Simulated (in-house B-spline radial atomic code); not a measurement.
**Np⁵⁶⁺: excited configurations**

Aim: the energies of several excited configurations of Np⁵⁶⁺ above a reference configuration, each from its own self-consistent run.

Program: in-house B-spline radial atomic code version 1. Level of theory: Dirac-Hartree-Fock, average of configuration, Fermi nucleus, basis-set limit. These are calculated values, not measurements, unless marked.

**1. The system**

```
element       : neptunium (Z = 93)
charge        : +56
electrons     : 37
configuration : [Kr] 4d1
Hamiltonian   : Dirac-Coulomb
nucleus       : Fermi, rms radius 5.744 fm
```

The outer shells:

[Kr] 4d1
```
[Kr] core
4d [↑ ][  ][  ][  ][  ]
```

The boxes draw the filling by Hund's rule, which heavy ions in jj coupling don't follow; these runs average over all states of the configuration.

Settings, as recorded:

```ini
Z = 93
electrons = 37.0
configuration = [Kr] 4d1
hamiltonian = dirac
method = hf
spin_polarised = False
nucleus = fermi
rms_radius = 5.743554869145866
mass_number = 237
atomic_mass = 237.04817164
speed_of_light = 137.035999084
```

The reference is known from an earlier run: -26406.541033 hartree in all. Up to eight levels, counted from the top:

```tsv
orbital	occupation	energy (eV)	<r> (bohr)
3p3/2	4	-7467.80	0.1512
3d3/2	4	-6909.37	0.1304
3d5/2	6	-6712.16	0.1355
4s1/2	2	-4146.25	0.2876
4p1/2	2	-3972.53	0.2828
4p3/2	4	-3649.00	0.3080
4d3/2	0.4	-3416.79	0.2943
4d5/2	0.6	-3351.51	0.3012
```

**2. Configuration [Kr] 5d1**

Settings: those of step 1 with these lines changed.

```diff
@@ -2,3 +2,3 @@
 electrons = 37.0
-configuration = [Kr] 4d1
+configuration = [Kr] 5d1
 hamiltonian = dirac
```

Results of the run (chosen fields of its result record, rounded):

```text
status: converged
scf [iteration, energy, orbital gradient]:
  - [1, -26192.495011, 13.4]
  - [2, -26354.471786, 1.61]
  - [3, -26356.928146, 0.689]
  - [4, -26357.3946542, 0.298]
  - [5, -26357.500935, 0.0403]
  - [6, -26357.5029052, 0.000212]
  - [7, -26357.5029053, 6.23e-06]
  - [8, -26357.5029053, 8.68e-08]
energy [hartree]: {"total": -26357.5029053, "kinetic": 32946.625124, "nuclear": -63743.3060631, "coulomb": 4787.36515828, "exact_exchange": -348.187124411}
breit [hartree]: {"gaunt": 42.00376, "retardation": -4.313144, "frequency_dependence": -1.066992}
qed [hartree]: {"self_energy": 35.54327, "uehling": -9.013922, "wichmann_kroll": 0.4857819}
total_with_corrections [hartree]: -26293.8274489
orbitals [hartree, bohr; first row names the columns]:
  - ["name", "occ", "eps", "<r>"]
  - ["1s1/2", 2.0, -4509.7836, 0.01344]
  - ["2s1/2", 2.0, -947.03511, 0.055529]
  - ["2p1/2", 2.0, -916.88205, 0.044953]
  - ["2p3/2", 4.0, -768.02557, 0.055235]
  - ["3s1/2", 2.0, -324.97666, 0.14262]
  - ["3p1/2", 2.0, -311.65018, 0.13382]
  - ["3p3/2", 4.0, -275.6921, 0.15105]
  - ["3d3/2", 4.0, -255.21545, 0.13028]
  - ["3d5/2", 6.0, -247.95499, 0.13538]
  - ["4s1/2", 2.0, -153.17503, 0.28696]
  - ["4p1/2", 2.0, -146.77257, 0.2821]
  - ["4p3/2", 4.0, -134.81292, 0.30724]
  - ["5d3/2", 0.4, -75.714991, 0.51551]
  - ["5d5/2", 0.6, -74.623992, 0.5238]
sum_r [bohr^k]: {"-1": 685.5695, "1": 5.826808, "2": 1.530527}
energy_minus_base [hartree]: 49.0381273
energy_minus_base_with_corrections [hartree]: 48.9936102
```

It took 0.41 s on 1 thread, shared host.

energy_minus_base is the energy less that of the reference run.

**3. [Ar] 3d9 4s2 4p6 4d1 8p1**

Settings: those of step 2 with these lines changed.

```diff
@@ -2,3 +2,3 @@
 electrons = 37.0
-configuration = [Kr] 5d1
+configuration = [Ar] 3d9 4s2 4p6 4d1 8p1
 hamiltonian = dirac
```

Results of the run:

```text
status: converged
scf [iteration, energy, orbital gradient]:
  - [1, -26022.2230224, 13.6]
  - [2, -26183.529171, 1.5]
  - [3, -26185.8445326, 0.645]
  - [4, -26186.2880335, 0.279]
  - [5, -26186.3904856, 0.0366]
  - [6, -26186.3922439, 0.000227]
  - [7, -26186.3922439, 4.32e-06]
  - [8, -26186.3922439, 6.14e-08]
energy [hartree]: {"total": -26186.3922439, "kinetic": 32778.3912358, "nuclear": -63273.4064837, "coulomb": 4647.01823795, "exact_exchange": -338.395234002}
breit [hartree]: {"gaunt": 41.73175, "retardation": -4.282208, "frequency_dependence": -1.068233}
qed [hartree]: {"self_energy": 35.56209, "uehling": -9.0186, "wichmann_kroll": 0.4860375}
total_with_corrections [hartree]: -26122.9447317
orbitals [hartree, bohr; first row names the columns]:
  - ["name", "occ", "eps", "<r>"]
  - ["1s1/2", 2.0, -4514.9416, 0.01344]
  - ["2s1/2", 2.0, -952.06717, 0.055508]
  - ["2p1/2", 2.0, -921.97028, 0.044934]
  - ["2p3/2", 4.0, -773.02876, 0.055199]
  - ["3s1/2", 2.0, -328.50613, 0.14221]
  - ["3p1/2", 2.0, -315.26387, 0.13338]
  - ["3p3/2", 4.0, -279.03836, 0.1505]
  - ["3d3/2", 3.6, -259.15214, 0.12962]
  - ["3d5/2", 5.4, -251.81608, 0.13468]
  - ["4s1/2", 2.0, -155.20826, 0.28553]
  - ["4p1/2", 2.0, -148.88014, 0.2805]
  - ["4p3/2", 4.0, -136.75832, 0.30541]
  - ["4d3/2", 0.4, -128.36387, 0.29126]
  - ["4d5/2", 0.6, -125.90391, 0.29808]
  - ["8p1/2", 0.33333, -29.88375, 1.415]
  - ["8p3/2", 0.66667, -28.78338, 1.4698]
sum_r [bohr^k]: {"-1": 680.5169, "1": 6.896208, "2": 3.64325}
energy_minus_base [hartree]: 220.148789
energy_minus_base_with_corrections [hartree]: 219.876327
```

Run time: 0.54 s. Hardware: 1 thread, shared host.

**4. Run with [Ar] 3d9 4s2 4p6 4d1 4f1**

Settings: those of step 3 with these lines changed.

```diff
@@ -2,3 +2,3 @@
 electrons = 37.0
-configuration = [Ar] 3d9 4s2 4p6 4d1 8p1
+configuration = [Ar] 3d9 4s2 4p6 4d1 4f1
 hamiltonian = dirac
```

Results of the run:

```text
status: converged
scf [iteration, energy, orbital gradient]:
  - [1, -26106.4069358, 13.5]
  - [2, -26267.5557972, 1.51]
  - [3, -26270.0581862, 0.647]
  - [4, -26270.5316619, 0.279]
  - [5, -26270.6393327, 0.0376]
  - [6, -26270.6413199, 0.000215]
  - [7, -26270.6413199, 5.15e-06]
  - [8, -26270.6413199, 4.96e-08]
energy [hartree]: {"total": -26270.6413199, "kinetic": 32859.0306738, "nuclear": -63536.0092129, "coulomb": 4746.4145038, "exact_exchange": -340.077284631}
breit [hartree]: {"gaunt": 41.74321, "retardation": -4.287549, "frequency_dependence": -1.066322}
qed [hartree]: {"self_energy": 35.55184, "uehling": -9.016944, "wichmann_kroll": 0.4859439}
total_with_corrections [hartree]: -26207.1944547
orbitals [hartree, bohr; first row names the columns]:
  - ["name", "occ", "eps", "<r>"]
  - ["1s1/2", 2.0, -4512.073, 0.01344]
  - ["2s1/2", 2.0, -949.09246, 0.055506]
  - ["2p1/2", 2.0, -919.01548, 0.044932]
  - ["2p3/2", 4.0, -770.05387, 0.055197]
  - ["3s1/2", 2.0, -325.6111, 0.1423]
  - ["3p1/2", 2.0, -312.3553, 0.13348]
  - ["3p3/2", 4.0, -276.18808, 0.15065]
  - ["3d3/2", 3.6, -256.25487, 0.12976]
  - ["3d5/2", 5.4, -248.92999, 0.13484]
  - ["4s1/2", 2.0, -153.01437, 0.28661]
  - ["4p1/2", 2.0, -146.67281, 0.28167]
  - ["4p3/2", 4.0, -134.67689, 0.30685]
  - ["4d3/2", 0.4, -126.23528, 0.29288]
  - ["4d5/2", 0.6, -123.80708, 0.29978]
  - ["4f5/2", 0.42857, -113.87089, 0.26863]
  - ["4f7/2", 0.57143, -113.12007, 0.27163]
sum_r [bohr^k]: {"-1": 683.3406, "1": 5.72928, "2": 1.38172}
energy_minus_base [hartree]: 135.899713
energy_minus_base_with_corrections [hartree]: 135.626604
```

Run time: 0.59 s. Hardware: 1 thread, shared host.

**5. Run with [Ar] 3d10 4s2 4p5 4d1 8d1**

Settings: those of step 4 with these lines changed.

```diff
@@ -2,3 +2,3 @@
 electrons = 37.0
-configuration = [Ar] 3d9 4s2 4p6 4d1 4f1
+configuration = [Ar] 3d10 4s2 4p5 4d1 8d1
 hamiltonian = dirac
```

Results of the run:

```text
status: converged
scf [iteration, energy, orbital gradient]:
  - [1, -26130.3529572, 14.4]
  - [2, -26293.2315313, 1.72]
  - [3, -26295.6190843, 0.766]
  - [4, -26296.0723041, 0.345]
  - [5, -26296.1753449, 0.0413]
  - [6, -26296.177384, 0.00667]
  - [7, -26296.177385, 0.00268]
  - [8, -26296.1773851, 0.000759]
  - [9, -26296.1773852, 5.97e-05]
  - [10, -26296.1773852, 5.15e-07]
energy [hartree]: {"total": -26296.1773852, "kinetic": 32869.2338924, "nuclear": -63554.5223978, "coulomb": 4733.57079368, "exact_exchange": -344.459673494}
breit [hartree]: {"gaunt": 41.84888, "retardation": -4.291004, "frequency_dependence": -1.058203}
qed [hartree]: {"self_energy": 35.5195, "uehling": -9.011699, "wichmann_kroll": 0.4856182}
total_with_corrections [hartree]: -26232.6476469
orbitals [hartree, bohr; first row names the columns]:
  - ["name", "occ", "eps", "<r>"]
  - ["1s1/2", 2.0, -4511.6777, 0.01344]
  - ["2s1/2", 2.0, -948.57646, 0.055523]
  - ["2p1/2", 2.0, -918.46688, 0.04495]
  - ["2p3/2", 4.0, -769.55733, 0.055232]
  - ["3s1/2", 2.0, -326.32558, 0.14259]
  - ["3p1/2", 2.0, -312.99117, 0.13391]
  - ["3p3/2", 4.0, -277.015, 0.15119]
  - ["3d3/2", 4.0, -256.60499, 0.13022]
  - ["3d5/2", 6.0, -249.33819, 0.13533]
  - ["4s1/2", 2.0, -154.18322, 0.28672]
  - ["4p1/2", 1.6667, -148.01735, 0.28169]
  - ["4p3/2", 3.3333, -136.04236, 0.30664]
  - ["4d3/2", 0.4, -127.29144, 0.29402]
  - ["4d5/2", 0.6, -124.86129, 0.30092]
  - ["8d3/2", 0.4, -28.02149, 1.4851]
  - ["8d5/2", 0.6, -27.789507, 1.4984]
sum_r [bohr^k]: {"-1": 683.5396, "1": 6.795678, "2": 3.723834}
energy_minus_base [hartree]: 110.363647
energy_minus_base_with_corrections [hartree]: 110.173412
```

It took 0.65 s on 1 thread, shared host.

**6. [Ar] 3d10 4s2 4p5 4d1 5g1**

Settings: those of step 5 with these lines changed.

```diff
@@ -2,3 +2,3 @@
 electrons = 37.0
-configuration = [Ar] 3d10 4s2 4p5 4d1 8d1
+configuration = [Ar] 3d10 4s2 4p5 4d1 5g1
 hamiltonian = dirac
```

Results of the run:

```text
status: converged
scf [iteration, energy, orbital gradient]:
  - [1, -26169.1836572, 14.4]
  - [2, -26331.7468879, 1.72]
  - [3, -26334.4033257, 0.738]
  - [4, -26334.9033941, 0.317]
  - [5, -26335.0159376, 0.0437]
  - [6, -26335.0181442, 0.000356]
  - [7, -26335.0181443, 4.46e-06]
  - [8, -26335.0181443, 5.32e-08]
energy [hartree]: {"total": -26335.0181443, "kinetic": 32907.4610749, "nuclear": -63682.6616089, "coulomb": 4784.84579445, "exact_exchange": -344.663404764}
breit [hartree]: {"gaunt": 41.83659, "retardation": -4.288806, "frequency_dependence": -1.058002}
qed [hartree]: {"self_energy": 35.51826, "uehling": -9.011547, "wichmann_kroll": 0.48561}
total_with_corrections [hartree]: -26271.4992822
orbitals [hartree, bohr; first row names the columns]:
  - ["name", "occ", "eps", "<r>"]
  - ["1s1/2", 2.0, -4510.2963, 0.01344]
  - ["2s1/2", 2.0, -947.17099, 0.055522]
  - ["2p1/2", 2.0, -917.06792, 0.044949]
  - ["2p3/2", 4.0, -768.15139, 0.05523]
  - ["3s1/2", 2.0, -324.87047, 0.14259]
  - ["3p1/2", 2.0, -311.54026, 0.13391]
  - ["3p3/2", 4.0, -275.55919, 0.15118]
  - ["3d3/2", 4.0, -255.1571, 0.13022]
  - ["3d5/2", 6.0, -247.8883, 0.13532]
  - ["4s1/2", 2.0, -152.79782, 0.28699]
  - ["4p1/2", 1.6667, -146.63117, 0.28198]
  - ["4p3/2", 3.3333, -134.68942, 0.30706]
  - ["4d3/2", 0.4, -126.13449, 0.29342]
  - ["4d5/2", 0.6, -123.72188, 0.30025]
  - ["5g7/2", 0.44444, -66.584132, 0.46012]
  - ["5g9/2", 0.55556, -66.452167, 0.46183]
sum_r [bohr^k]: {"-1": 684.9174, "1": 5.765342, "2": 1.456614}
energy_minus_base [hartree]: 71.5228882
energy_minus_base_with_corrections [hartree]: 71.3217769
```

Wall time 0.66 s (1 thread, shared host).

**7. The excitation energies**

| net move | configuration | energy above the reference (eV) | with Breit, QED, recoil (eV) | largest <r> (bohr) |
| --- | --- | --- | --- | --- |
| 4d → 5d | [Kr] 5d1 | 1334.40 | 1333.18 | 0.524 |
| 4p → 5g | [Ar] 3d10 4s2 4p5 4d1 5g1 | 1946.24 | 1940.76 | 0.462 |
| 4p → 8d | [Ar] 3d10 4s2 4p5 4d1 8d1 | 3003.15 | 2997.97 | 1.50 |
| 3d → 4f | [Ar] 3d9 4s2 4p6 4d1 4f1 | 3698.02 | 3690.59 | 0.307 |
| 3d → 8p | [Ar] 3d9 4s2 4p6 4d1 8p1 | 5990.55 | 5983.14 | 1.47 |

Quantum defects of the promoted electron, δ = n − ζ/√(−2ε) with ζ = 57 and ε its orbital energy in hartree:

| promotion | δ |
| --- | --- |
| 4d → 5d | 0.348 |
| 4p → 5g | 0.058 |
| 4p → 8d | 0.367 |
| 3d → 8p | 0.535 |

**Reading.** The energies run from 1334.40 eV (4d → 5d) to 5990.55 eV (3d → 8p). Koopmans' estimate of the ionisation threshold is 3351.51 eV; 2 configurations exceed it by over 2 % and could autoionise. Of those tabulated, the defect is largest for 8p (0.53) and least for 5g (0.06). Two partly filled shells share a symmetry and can mix in the average, which may lower the energy, for: 4p → 8d; 3d → 4f; 3d → 8p. These are averages over configurations, without correlation, not spectroscopic levels.
